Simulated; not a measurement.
# MgAl2C2: candidate structures, part 2 of 4

Aim: relax 2 candidate structures of MgAl2C2 by the same steps and rank them by energy.

DFT PBE, scalar-relativistic, plane waves, PAW. The steps go on from the part before.

### 4 Relaxing cell and atoms (candidate A)

File input.yaml:

```yaml
crystal:
  lattice:
    - [3.3921525548, 0.0, 0.0]
    - [-1.6960762774, 2.9376902859, 0.0]
    - [0.0, 0.0, 5.8167974748]
  atoms:
    - { symbol: Mg, position: [0.0, 0.0, 0.0] }
    - { symbol: Al, position: [0.3333333333, 0.6666666667, 0.3502315316] }
    - { symbol: Al, position: [0.6666666667, 0.3333333333, 0.6497684684] }
    - { symbol: C, position: [0.3333333333, 0.6666666667, 0.7299701252] }
    - { symbol: C, position: [0.6666666667, 0.3333333333, 0.2700298748] }
basis:
  ecutwfc: 420
kpoints:
  mp_grid: { grid: [12, 12, 6] }
hamiltonian:
  xc: pbe
scf:
  occupations: { method: gaussian, width: 0.02 }
output:
  forces: true
  stress: true
  eigenvalues: true
relax:
  adjacent_minimum: "off"
  f_tol: 0.01
  max_steps: 80
  cell: { stress_tol: 0.05 }
```

Run with:

```console
> dft run input.yaml --threads 1 --pin off --max-ram 2560MiB --backend cpu --events-out ev --progress --plain --runs-dir out
```

Output:

```text
Warning: RAYON_NUM_THREADS=1 ignored (pool sized by the plan → 1); use --threads N
Engine: dft, aarch64-unknown-linux-gnu
Pseudopotentials: kind: paw
Pseudopotential: Mg, paw, valence charge 10, recommended cutoff 420 eV (normal), Mg.paw
Pseudopotential: Al, paw, valence charge 3, recommended cutoff 420 eV (normal), Al.paw
Pseudopotential: C, paw, valence charge 4, recommended cutoff 420 eV (normal), C.paw
Functional definition: PBE
  parameter kappa = 0.804
  parameter beta = 0.06672455060314922
  exchange = pbe_x(kappa = kappa, mu = beta*pi^2/3)
  correlation = pbe_c(beta = beta)
Crystal: 5 atoms, lattice volume = 57.965 Å³
Basis set: ecut = 420 eV, 1135 PW (Γ), exchange–correlation on 48×48×80 points (8 copies of the dense FFT grid, shifted against one another)
Bands: 17, of which v1, the nominal top of the filled ones, is band 12 counted from 1 (11 counted from 0)
Symmetry: 12 space group operations
Space group: P-3m1 (ITA 164), of the structure as read, at distance tolerance 3.9e-5 Å
k-points: 100 of 864
Non-local potential: Mg, projectors of the file, l = 0: 3, l = 1: 2, l = 2: 1
Non-local potential: Al, projectors of the file, l = 0: 2, l = 1: 2, l = 2: 1
Non-local potential: C, projectors of the file, l = 0: 2, l = 1: 2, l = 2: 1
PAW form: soft (Blöchl's): semilocal exchange-correlation on the pseudo side does not see the compensation charge
PAW one-centre angular grid: Mg, 110 points (default); XC on 64 Gauss nodes
PAW one-centre angular grid: Al, 110 points (default); XC on 64 Gauss nodes
PAW one-centre angular grid: C, 110 points (default); XC on 64 Gauss nodes
Initial density: superposition of atomic densities (neutral atoms: chi_scale 0, normalization atom), corrected by the library's trained network
Initial wavefunctions: pseudopotential atomic-orbital guess
Functional: x = pbe(κ = 0.804, μ = 0.2195149727645171), c = pbe(β = 0.06672455060314922)
SCF iter   1: F=—  HF=-3500.998822 eV  |F-HF|=—  |Δ(HF+E_count)|=         —  Δρ=2.23e-3  dr2=3.74e-3  ethr=1.77e-3  ⟨swp⟩=6.3  Hψ=10181  notcnv=0
preconditioner: auto → none  [insulator: Δε(μ)=1.740 eV  Ē_g=10.178 eV  σ=0.020 eV  W_gap=1.00  n_scr=10 (ndim 8)  ℏωp=19.5 eV  f_vac=0.000  D(μ)=0.00/eV (n_scr^D=0)  ε∞_Penn≈4.7]
SCF iter   2: F=—  HF=-3500.997959 eV  |F-HF|=—  |Δ(HF+E_count)|=   8.63e-4  Δρ=8.94e-4  dr2=6.12e-4  ethr=1.56e-5  ⟨swp⟩=2.4  Hψ=3307  notcnv=0  defer=100
SCF iter   3: F=—  HF=-3500.997928 eV  |F-HF|=—  |Δ(HF+E_count)|=   3.03e-5  Δρ=4.54e-4  dr2=9.18e-5  ethr=2.55e-6  ⟨swp⟩=2.0  Hψ=2235  notcnv=0  defer=100
SCF iter   4: F=—  HF=-3500.997826 eV  |F-HF|=—  |Δ(HF+E_count)|=   1.02e-4  Δρ=1.84e-4  dr2=1.21e-5  ethr=3.83e-7  ⟨swp⟩=2.5  Hψ=2397  notcnv=0  defer=100
SCF iter   5: F=—  HF=-3500.997833 eV  |F-HF|=—  |Δ(HF+E_count)|=   6.99e-6  Δρ=4.17e-5  dr2=4.81e-7  ethr=5.05e-8  ⟨swp⟩=2.3  Hψ=2300  notcnv=0  defer=100
SCF iter   6: F=-3500.997834 eV  HF=-3500.997834 eV  |F-HF|=8.56e-9  |Δ(HF+E_count)|=   6.11e-7  Δρ=4.85e-6  dr2=7.61e-9  ethr=4.17e-10  ⟨swp⟩=7.3  Hψ=7895  notcnv=0
SCF 1 converged in 6 iterations: F = -3500.997834 eV  dr2 = 7.61e-9
relax step   1: F+E_penalty+E_count = -3500.99783400 eV  Δ(F+E_penalty+E_count) = +0.000e0 eV  max|allowed force component| = 1.851e-2 eV/Å  Δτ_max = 0.0000 Å  P = +0.056 GPa  Ω = 57.965 Å³  (6 SCF iters, dr2 threshold 1.00e-7 eV, accepted)
Crystal: 5 atoms, lattice volume = 58.012 Å³
Initial density: handed on by an earlier stage of this run
Initial wavefunctions: those handed on with the density
iter 1 solved again at ethr=9.65e-8 eV; its pass at ethr=3.10e-3 eV (dr2=2.31e-5 eV) is discarded
SCF iter   1: F=—  HF=-3500.997979 eV  |F-HF|=—  |Δ(HF+E_count)|=         —  Δρ=1.75e-4  dr2=2.37e-5  ethr=9.65e-8  ⟨swp⟩=2.1  Hψ=10021  notcnv=0
preconditioner: auto → none  [insulator: Δε(μ)=1.746 eV  Ē_g=10.178 eV  σ=0.020 eV  W_gap=1.00  n_scr=10 (ndim 8)  ℏωp=19.5 eV  f_vac=0.000  D(μ)=0.00/eV (n_scr^D=0)  ε∞_Penn≈4.7]
SCF iter   2: F=—  HF=-3500.997847 eV  |F-HF|=—  |Δ(HF+E_count)|=   1.32e-4  Δρ=7.24e-5  dr2=4.89e-6  ethr=9.65e-8  ⟨swp⟩=2.0  Hψ=2262  notcnv=0
SCF iter   3: F=—  HF=-3500.997846 eV  |F-HF|=—  |Δ(HF+E_count)|=   1.11e-6  Δρ=3.95e-5  dr2=5.25e-7  ethr=2.04e-8  ⟨swp⟩=2.0  Hψ=2153  notcnv=0
iter 4 did not close the SCF: its close was put off for the readings that it lacked (scf_convergence_deferred on its scf_iter line)
SCF iter   4: F=-3500.997846 eV  HF=-3500.997846 eV  |F-HF|=4.80e-9  |Δ(HF+E_count)|=   7.32e-8  Δρ=1.23e-5  dr2=3.89e-8  ethr=2.19e-9  ⟨swp⟩=2.3  Hψ=2490  notcnv=0
iter 5 did not close the SCF: its close was put off for the readings that it lacked (scf_convergence_deferred on its scf_iter line)
SCF iter   5: F=-3500.997846 eV  HF=-3500.997846 eV  |F-HF|=3.20e-10  |Δ(HF+E_count)|=   1.98e-9  Δρ=2.20e-6  dr2=9.49e-10  ethr=1.62e-10  ⟨swp⟩=2.5  Hψ=2416  notcnv=0
SCF iter   6: F=-3500.997846 eV  HF=-3500.997846 eV  |F-HF|=9.55e-12  |Δ(HF+E_count)|=  4.55e-10  Δρ=2.12e-7  dr2=1.05e-11  ethr=3.95e-12  ⟨swp⟩=1.0  Hψ=4576  notcnv=0
SCF 2 converged in 6 iterations: F = -3500.997846 eV  dr2 = 1.05e-11
relax step   2: F+E_penalty+E_count = -3500.99784608 eV  Δ(F+E_penalty+E_count) = -1.208e-5 eV  max|allowed force component| = 1.792e-2 eV/Å  Δτ_max = 0.0011 Å  P = +0.005 GPa  Ω = 58.012 Å³  energy of the carried Pulay correction = -5.959e-5 eV  (6 SCF iters, dr2 threshold 2.10e-7 eV, accepted)
Crystal: 5 atoms, lattice volume = 58.022 Å³
iter 1 solved again at ethr=5.31e-8 eV; its pass at ethr=3.10e-3 eV (dr2=1.27e-5 eV) is discarded
SCF iter   1: F=—  HF=-3500.997994 eV  |F-HF|=—  |Δ(HF+E_count)|=         —  Δρ=9.41e-5  dr2=1.44e-5  ethr=5.31e-8  ⟨swp⟩=2.3  Hψ=9093  notcnv=0
preconditioner: auto → none  [insulator: Δε(μ)=1.746 eV  Ē_g=10.176 eV  σ=0.020 eV  W_gap=1.00  n_scr=10 (ndim 8)  ℏωp=19.5 eV  f_vac=0.000  D(μ)=0.00/eV (n_scr^D=0)  ε∞_Penn≈4.7]
SCF iter   2: F=—  HF=-3500.997861 eV  |F-HF|=—  |Δ(HF+E_count)|=   1.33e-4  Δρ=3.88e-5  dr2=3.20e-6  ethr=5.31e-8  ⟨swp⟩=2.0  Hψ=2218  notcnv=0
SCF iter   3: F=—  HF=-3500.997860 eV  |F-HF|=—  |Δ(HF+E_count)|=   7.71e-7  Δρ=2.00e-5  dr2=1.63e-7  ethr=1.33e-8  ⟨swp⟩=2.0  Hψ=2153  notcnv=0
iter 4 did not close the SCF: its close was put off for the readings that it lacked (scf_convergence_deferred on its scf_iter line)
SCF iter   4: F=-3500.997860 eV  HF=-3500.997860 eV  |F-HF|=3.28e-10  |Δ(HF+E_count)|=   3.55e-8  Δρ=2.51e-6  dr2=1.94e-9  ethr=6.78e-10  ⟨swp⟩=2.2  Hψ=2435  notcnv=0
iter 5 did not close the SCF: its close was put off for the readings that it lacked (scf_convergence_deferred on its scf_iter line)
SCF iter   5: F=-3500.997860 eV  HF=-3500.997860 eV  |F-HF|=2.32e-11  |Δ(HF+E_count)|=  4.64e-10  Δρ=4.91e-7  dr2=7.88e-11  ethr=8.10e-12  ⟨swp⟩=2.2  Hψ=2451  notcnv=0
SCF iter   6: F=-3500.997860 eV  HF=-3500.997860 eV  |F-HF|=4.55e-13  |Δ(HF+E_count)|=  3.50e-11  Δρ=4.70e-8  dr2=9.41e-13  ethr=1.00e-12  ⟨swp⟩=1.0  Hψ=3801  notcnv=0
SCF 3 converged in 6 iterations: F = -3500.997860 eV  dr2 = 9.41e-13
relax step   3: F+E_penalty+E_count = -3500.99786045 eV  Δ(F+E_penalty+E_count) = -1.437e-5 eV  max|allowed force component| = 4.103e-3 eV/Å  Δτ_max = 0.0010 Å  P = -0.020 GPa  Ω = 58.022 Å³  energy of the carried Pulay correction = -7.250e-5 eV  (6 SCF iters, dr2 threshold 2.01e-8 eV, accepted)
Initial wavefunctions: pseudopotential atomic-orbital guess (no wavefunctions were taken with the density)
iter 1 solved again at ethr=1.92e-8 eV; its pass at ethr=3.10e-3 eV (dr2=4.61e-6 eV) is discarded
SCF iter   1: F=—  HF=-3500.998057 eV  |F-HF|=—  |Δ(HF+E_count)|=         —  Δρ=6.84e-6  dr2=1.12e-8  ethr=1.92e-8  ⟨swp⟩=3.0  Hψ=14772  notcnv=0
SCF iter   2: F=—  HF=-3500.997926 eV  |F-HF|=—  |Δ(HF+E_count)|=   1.30e-4  Δρ=3.56e-6  dr2=5.90e-9  ethr=4.66e-11  ⟨swp⟩=3.1  Hψ=3571  notcnv=0
SCF iter   3: F=—  HF=-3500.997926 eV  |F-HF|=—  |Δ(HF+E_count)|=  1.68e-10  Δρ=2.49e-6  dr2=1.34e-9  ethr=2.46e-11  ⟨swp⟩=1.8  Hψ=1877  notcnv=0
SCF iter   4: F=—  HF=-3500.997926 eV  |F-HF|=—  |Δ(HF+E_count)|=   1.19e-9  Δρ=1.38e-6  dr2=5.23e-10  ethr=5.59e-12  ⟨swp⟩=1.0  Hψ=1700  notcnv=0
iter 5 did not close the SCF: its close was put off for the readings that it lacked (scf_convergence_deferred on its scf_iter line)
SCF iter   5: F=-3500.997926 eV  HF=-3500.997926 eV  |F-HF|=9.09e-13  |Δ(HF+E_count)|=  4.92e-10  Δρ=6.92e-8  dr2=2.11e-12  ethr=2.18e-12  ⟨swp⟩=2.3  Hψ=2365  notcnv=0
SCF iter   6: F=-3500.997926 eV  HF=-3500.997926 eV  |F-HF|=1.82e-12  |Δ(HF+E_count)|=  9.09e-13  Δρ=2.72e-8  dr2=2.24e-13  ethr=1.00e-12  ⟨swp⟩=2.1  Hψ=4626  notcnv=0
SCF 4 converged in 6 iterations: F = -3500.997926 eV  dr2 = 2.24e-13
relax step   4: F+E_penalty+E_count = -3500.99792620 eV  Δ(F+E_penalty+E_count) = -6.575e-5 eV  max|allowed force component| = 4.075e-3 eV/Å  Δτ_max = 0.0000 Å  P = -0.018 GPa  Ω = 58.022 Å³  stress off target by 3.33e-2 GPa  SCF on the basis re-selected at this cell (its energy is not comparable with the rows above)  (6 SCF iters)
basis re-selected at this cell: Δ(F+E_penalty+E_count) = -6.575e-5 eV, ΔP = +0.002 GPa vs the last step (what re-selecting the basis moved, of the pressure what is left beyond the Pulay correction that the steps carried, after the strain that the cell walked since its last selection, with what the two solves' SCF thresholds leave and, on support functions, any second-order correction that the steps lacked; it is no measure of the basis error at this ecutwfc). This SCF's stress stands 3.33e-2 GPa from its target on what of the cell is left free (relax.cell.stress_tol is 5.00e-2 GPa) and its largest allowed force component is 4.07e-3 eV/Å (relax.f_tol is 1.00e-2 eV/Å): within both
SCF converged after 6 iterations
Free energy (F): -3500.997926 eV
Harris-Foulkes:  -3500.997926 eV  (|F-HF|=1.82e-12)
Internal energy: -3500.997926 eV  (E = F + TS)
E sigma→0 (E₀):  -3500.997926 eV
Fermi energy:    9.366859 eV
--- Per-component energies (eV) ---
  E_band       = -278.313833
  E_kinetic    = 305.129241
  E_local      = -1840.051246  (includes V_loc(G=0)·N_el)
  E_nonlocal   = 168.250223
  E_hartree    = 677.658242
  E_xc         = -207.870314
  E_vxc        = -218.797746  (∫ρ·V_xc dr)
  E_paw        = -1425.394401  (= ΣΔE_a)
  E_vpaw       = -48.160788  (= ΣTr[D̂ρ^β])
  E_aug_tail   = 0.000004  (compensation charges beyond the density's cutoff)
  E_ewald      = -1178.719674
  E_smearing   = -0.000000  (= −TS)
  E_closure    = 0.000000  (closes the sum)
  Σ components = -3500.997926   (vs F -3500.997926, Δ=0.00e0)
--- Forces (eV/Å), atoms counted from 1 ---
  atom   1  Mg     0.00000000     0.00000000     0.00000000
  atom   2  Al    -0.00000000    -0.00000000    -0.00364720
  atom   3  Al     0.00000000     0.00000000     0.00364720
  atom   4  C      0.00000000     0.00000000     0.00407478
  atom   5  C      0.00000000    -0.00000000    -0.00407478
  max |Σ_I F_I| component: 1.85e-17 eV/Å
--- Stress (GPa, compression-positive) ---
       -0.033340       0.000000       0.000000
        0.000000      -0.033340      -0.000000
        0.000000      -0.000000       0.012008
  P = ⅓ Tr σ = -0.0182 GPa (-0.182 kbar)
--- Band table (eV; the first three rows and the last of 100) ---
  k-point 0: bands = ["-66.7741", "-33.5325", "-33.5221", "-33.5221", "-4.6981", "-2.1994", "2.0869", "7.4164", "7.4164", "8.2538", "8.2899", "8.2899", "11.6701", "12.9376", "15.1197", "15.1197", "15.3017"]
  k-point 1: bands = ["-66.7741", "-33.5325", "-33.5221", "-33.5221", "-4.6309", "-2.4065", "2.4801", "7.4500", "7.4500", "7.6061", "8.2475", "8.2475", "12.0722", "13.1196", "15.0821", "15.0821", "15.1416"]
  k-point 2: bands = ["-66.7741", "-33.5325", "-33.5221", "-33.5221", "-4.4656", "-2.8094", "3.4535", "6.3035", "7.5308", "7.5308", "8.1494", "8.1494", "12.5927", "13.5672", "14.9111", "15.0503", "15.0503"]
  k-point 99: bands = ["-66.7732", "-33.5311", "-33.5311", "-33.5304", "-1.4304", "-1.4304", "3.0323", "3.0323", "3.3461", "4.4379", "7.3978", "7.3978", "11.9565", "11.9565", "12.7978", "14.5920", "16.2198"]
--- Relaxed structure (3 steps of the walk, 3 accepted, 1 SCFs on fresh bases) ---
  F+E_penalty+E_count = -3500.99792620 eV   max|allowed force component| = 4.075e-3 eV/Å   (the final SCF, on the basis selected at the relaxed cell)
  cell:  # Å, volume = 58.0222 Å³
    - [3.3915128738650955, 0.0, 3.3761682511051965e-34]
    - [-1.6957564369325477, 2.9371363060291413, -9.571222573257033e-35]
    - [3.8595919337355075e-34, -1.929795966867754e-34, 5.824739980138126]
  atoms:
    - { symbol: Mg, position: [1.1810831747939146e-34, 1.8575142298777906e-35, -9.319579864887633e-21] }
    - { symbol: Al, position: [0.3333333333333333, 0.6666666666666666, 0.3501036057321978] }
    - { symbol: Al, position: [0.6666666666666666, 0.3333333333333333, 0.6498963942678023] }
    - { symbol: C, position: [0.3333333333333333, 0.6666666666666666, 0.7298166042522456] }
    - { symbol: C, position: [0.6666666666666666, 0.3333333333333333, 0.2701833957477546] }
```

Wall time 17 s (1 thread of Arm Neoverse V2, shared host); peak memory 0.38 GiB.

The steps of the relaxation:

```csv
step,energy from step 1 (eV/cell),largest force component (eV/Å),pressure (GPa),volume (Å³)
1,0.0000,0.0185,0.06,57.96
2,0.0000,0.0179,0.01,58.01
3,0.0000,0.0041,-0.02,58.02
4,-0.0001,0.0041,-0.02,58.02
```

Step 1 is the start. Step 4 repeats the geometry before it on a plane-wave basis chosen anew for that cell, so its energy need not be comparable with the rows above.

|  | before | after | change |
| --- | --- | --- | --- |
| a (Å) | 3.392 | 3.392 | 0.0 % |
| b (Å) | 3.392 | 3.392 | 0.0 % |
| c (Å) | 5.817 | 5.825 | +0.1 % |
| volume (Å³/atom) | 11.59 | 11.60 | +0.1 % |
| shortest distance (Å) | 2.013 | 2.013 | 0.0 % |
| space group (0.01 Å) | P-3m1 | P-3m1 | same |

Forces and stress were held to the start's 12 operations: a distortion of lower symmetry was not tested.

### 5 Candidate B: CaB2Rh2 type (Fddd, No. 70)

It takes space group Fddd (No. 70, orthorhombic). Conventional cell: a = 5.484 Å, b = 8.689 Å, c = 9.973 Å, α = 90.00°, β = 90.00°, γ = 90.00°. Mg (site symmetry 222) is surrounded by 10 Al at 2.82 to 3.14 Å and 8 C at 2.84 to 3.03 Å. Al (site symmetry 2) is surrounded by 4 C at 1.94 to 2.00 Å. Around C (site symmetry 2) lie 4 Al at 1.94 to 2.00 Å and 2 Mg at 2.84 Å.

```
CELL_PARAMETERS angstrom
0.00000 4.34433 4.98657
2.74200 0.00000 4.98657
2.74200 4.34433 0.00000
ATOMIC_POSITIONS crystal
Mg 0.75000 0.75000 0.75000
Mg 0.50000 0.50000 0.50000
Al 0.07450 0.42550 0.07450
Al 0.42550 0.07450 0.42550
Al 0.17550 0.82450 0.17550
Al 0.82450 0.17550 0.82450
C 0.12070 0.12070 0.37930
C 0.37930 0.37930 0.12070
C 0.12930 0.12930 0.87070
C 0.87070 0.87070 0.12930
```

### 6 A first look at the start (candidate B)

File input.yaml:

```yaml
crystal:
  lattice:
    - [0.0, 4.3443264512, 4.9865721149]
    - [2.7420034484, 0.0, 4.9865721149]
    - [2.7420034484, 4.3443264512, 0.0]
  atoms:
    - { symbol: Mg, position: [0.75, 0.75, 0.75] }
    - { symbol: Mg, position: [0.5, 0.5, 0.5] }
    - { symbol: Al, position: [0.0745, 0.4255, 0.0745] }
    - { symbol: Al, position: [0.4255, 0.0745, 0.4255] }
    - { symbol: Al, position: [0.1755, 0.8245, 0.1755] }
    - { symbol: Al, position: [0.8245, 0.1755, 0.8245] }
    - { symbol: C, position: [0.1207, 0.1207, 0.3793] }
    - { symbol: C, position: [0.3793, 0.3793, 0.1207] }
    - { symbol: C, position: [0.1293, 0.1293, 0.8707] }
    - { symbol: C, position: [0.8707, 0.8707, 0.1293] }
basis:
  ecutwfc: 420
kpoints:
  mp_grid: { grid: [4, 4, 4] }
hamiltonian:
  xc: pbe
scf:
  occupations: { method: gaussian, width: 0.1 }
  lower_state_search: "off"
output:
  forces: true
  stress: true
  eigenvalues: true
```

Run with:

```console
> dft run input.yaml --threads 1 --pin off --max-ram 2560MiB --backend cpu --events-out ev --progress --plain --runs-dir out
```

Output, cut to the lines that bear on the results:

```text
[...]
SCF converged after 7 iterations
Free energy (F): -6993.868414 eV
[...]
E sigma→0 (E₀):  -6993.846773 eV
Entropy (-TS):   -0.043282 eV (-4.328 meV/atom)
Fermi energy:    9.259154 eV
[...]
--- Forces (eV/Å), atoms counted from 1 ---
  atom   1  Mg    -0.00000000     0.00000000     0.00000000
  atom   2  Mg     0.00000000     0.00000000     0.00000000
  atom   3  Al     0.00000000     1.21693085     0.00000000
[...]
  atom   5  Al     0.00000000    -1.21693085     0.00000000
  atom   6  Al     0.00000000     1.21693085     0.00000000
  atom   7  C      0.00000000    -0.00000000    -1.78662240
  atom   8  C      0.00000000     0.00000000     1.78662240
[...]
--- Stress (GPa, compression-positive) ---
        9.095647       0.000000       0.000000
        0.000000      20.998877       0.000000
        0.000000       0.000000      23.553610
  P = ⅓ Tr σ = 17.8827 GPa (178.827 kbar)
--- Band table (eV; the first three rows and the last of 18) ---
[...]
```

Run time: 3.8 s. Hardware: 1 thread of Arm Neoverse V2, shared host; peak memory 0.37 GiB.

From the probe: pressure 17.9 GPa, largest force 1.79 eV/Å, gap on this mesh none (metal). Stress or forces are large, so a loose relaxation on a coarse mesh comes first.

[end of part 2 of 4]
